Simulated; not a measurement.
**Molecular dynamics of Mo$_{2}$F$_{11}$, charge +1**

The input (input.yaml):

```yaml
crystal:
  lattice:
    - [6.46138, 0.0, 0.0]
    - [0.0, 6.46138, 0.0]
    - [0.0, 0.0, 6.46138]
  atoms:
    - { symbol: Mo, position: [0.03698514, -0.00773838, 0.03588231] }
    - { symbol: F, position: [-0.0273264, 0.05982855, 0.78077429] }
    - { symbol: F, position: [-0.04779105, -0.0547154, 0.31663217] }
    - { symbol: F, position: [0.29913726, -0.04409663, 0.05929474] }
    - { symbol: F, position: [0.06626939, 0.70874352, -0.01100801] }
    - { symbol: F, position: [-0.02053105, 0.26857782, 0.06423039] }
    - { symbol: Mo, position: [0.48563455, 0.51099392, 0.46454913] }
    - { symbol: F, position: [0.40977677, 0.75130848, 0.35493732] }
    - { symbol: F, position: [0.57754473, 0.26977093, 0.53476913] }
    - { symbol: F, position: [0.74414236, 0.57371334, 0.39085897] }
    - { symbol: F, position: [0.24172892, 0.43712244, 0.59302002] }
    - { symbol: F, position: [0.38870039, 0.37099229, 0.22131981] }
    - { symbol: F, position: [0.54343845, 0.64231282, 0.69299223] }
total_charge: 1
basis:
  ecutwfc: 420.0
kpoints:
  mp_grid: { grid: [2, 2, 2] }
hamiltonian:
  xc: pbe
scf:
  occupations: { method: fermi_dirac, width: 0.05 }
  lower_state_search: "off"
  max_iter: 52
md:
  timestep: 9.0
  n_steps: 200
  ensemble: nve
  temperature: 1120.0
  initial_velocities: maxwell_boltzmann
  seed: 878931
```

Command:

```bash
$ dft run input.yaml --threads 1 --pin off --max-ram 3072MiB --backend cpu --events-out ev --progress --plain --runs-dir out
```

It goes on from the last frame of an earlier run, with new velocities.

Output, in part (warnings, step lines):

```
md step     0: t =     0.00 fs  T =  1120.0 K  F+E_penalty+E_count = -18803.92724902 eV  E_kin = 1.737254 eV  conserved = -18802.18999464 eV  (14 SCF iters)
md step     1: t =     9.00 fs  T =   958.1 K  F+E_penalty+E_count = -18802.59836023 eV  E_kin = 1.486103 eV  conserved = -18801.11225694 eV  (13 SCF iters)
md step     2: t =    18.00 fs  T =  2273.7 K  F+E_penalty+E_count = -18804.10700482 eV  E_kin = 3.526750 eV  conserved = -18800.58025459 eV  (15 SCF iters)
md step     3: t =    27.00 fs  T =  1383.6 K  F+E_penalty+E_count = -18802.49659120 eV  E_kin = 2.146200 eV  conserved = -18800.35039130 eV  (17 SCF iters)
md step     4: t =    36.00 fs  T =  1374.2 K  F+E_penalty+E_count = -18802.73293421 eV  E_kin = 2.131563 eV  conserved = -18800.60137084 eV  (13 SCF iters)
md step     5: t =    45.00 fs  T =   889.2 K  F+E_penalty+E_count = -18801.71026367 eV  E_kin = 1.379192 eV  conserved = -18800.33107215 eV  (14 SCF iters)
md step     6: t =    54.00 fs  T =  1011.4 K  F+E_penalty+E_count = -18802.11252545 eV  E_kin = 1.568769 eV  conserved = -18800.54375604 eV  (13 SCF iters)
md step     7: t =    63.00 fs  T =  1136.0 K  F+E_penalty+E_count = -18802.12371394 eV  E_kin = 1.762059 eV  conserved = -18800.36165517 eV  (16 SCF iters)
[... lines left out ...]
Error: did not converge after 52 iterations: dr2 = 2.30e-5 (threshold 1.30e-8), under the density mixer `msr1`, which `scf.mixing.algorithm: auto` chose by the deck's other keys (type `scf.mixing.algorithm: msr1` to keep it); the orbitals of its last iteration put 4.50e0 electrons in one spin …
```

The steps, from the saved trajectory:

| time (fs) | T (K) | potential energy less start (eV) | conserved less start (meV/atom) |
| --- | --- | --- | --- |
| 0.0 | 1120 | 0.000 | 0.00 |
| 18.0 | 2274 | -0.180 | 123.83 |
| 36.0 | 1374 | 1.194 | 122.20 |
| 54.0 | 1011 | 1.815 | 126.63 |
| 72.0 | 1758 | 0.835 | 140.34 |
| 90.0 | 1998 | 2.636 | 307.49 |
| 108.0 | 5163 | 2.841 | 700.91 |
| 126.0 | 4752 | 2.982 | 662.81 |
| 144.0 | 4619 | 3.302 | 671.53 |
| 162.0 | 3086 | 5.707 | 673.61 |
| 180.0 | 3205 | 5.370 | 661.83 |
| 198.0 | 4415 | 4.042 | 704.02 |
| 216.0 | 3101 | 6.321 | 722.52 |
| 234.0 | 2617 | 6.677 | 692.20 |
| 252.0 | 3751 | 5.061 | 703.26 |
| 270.0 | 3826 | 4.804 | 692.34 |
| 288.0 | 3264 | 6.157 | 729.35 |
| 306.0 | 4408 | 5.205 | 792.71 |
| 324.0 | 4059 | 9.001 | 1043.08 |
| 342.0 | 8953 | 9.597 | 1672.85 |
| 360.0 | 10112 | 9.246 | 1784.16 |
| 378.0 | 6146 | 16.057 | 1834.83 |
| 396.0 | 6683 | 14.090 | 1747.66 |
| 414.0 | 8497 | 11.693 | 1779.65 |
| 432.0 | 7594 | 13.428 | 1805.40 |
| 450.0 | 7994 | 11.795 | 1727.53 |
| 468.0 | 13301 | 15.572 | 2651.31 |
| 486.0 | 15255 | 23.097 | 3463.23 |
| 504.0 | 82356 | 21.733 | 11364.66 |
| 522.0 | 90677 | 28.406 | 12870.75 |
| 540.0 | 12621581 | 330.674 | 1531271.01 |
| 558.0 | 72034137 | 663.261 | 8645777.93 |
| 576.0 | 144863120 | 251.494 | 17303833.74 |
| 594.0 | 175668926 | 69.000 | 20965449.56 |
| 612.0 | 166461034 | 146.511 | 19872754.73 |
| 630.0 | 157621576 | 76.904 | 18812703.37 |
| 648.0 | 152517275 | 65.458 | 18202793.40 |
| 666.0 | 159671318 | 167.284 | 19064224.62 |

The calculation stopped without meeting its thresholds. The conserved energy changed by up to 2.1e+07 meV per atom, so the integration failed: the time step of 9 fs is too long for the fastest motions that this run met, and the later frames carry no physical meaning.

Mean squared displacements from the first frame to the last, about the centre of mass: Mo 65073.10 Å², F 222282.67 Å².

Last frame:

```xyz
13
Lattice="6.4614 0.0000 0.0000 0.0000 6.4614 0.0000 0.0000 0.0000 6.4614" Properties=species:S:1:pos:R:3
Mo -33.252 17.406 108.264
F -6.918 -6.167 0.518
F 18.150 21.813 -12.186
F 207.873 -842.471 329.864
F 445.192 -210.650 -529.689
F 55.167 -45.804 6.900
Mo -51.071 275.156 -197.511
F -21.289 135.055 -140.637
F -44.849 -383.326 896.210
F 18.657 6.944 -5.073
F -211.923 -122.760 -75.392
F 6.417 6.224 13.500
F -3.038 5.740 8.880
```

Time of the run: 12 min on 1 thread of AMD EPYC 9B14 (Zen 4), on a shared host, peak memory 0.62 GiB.
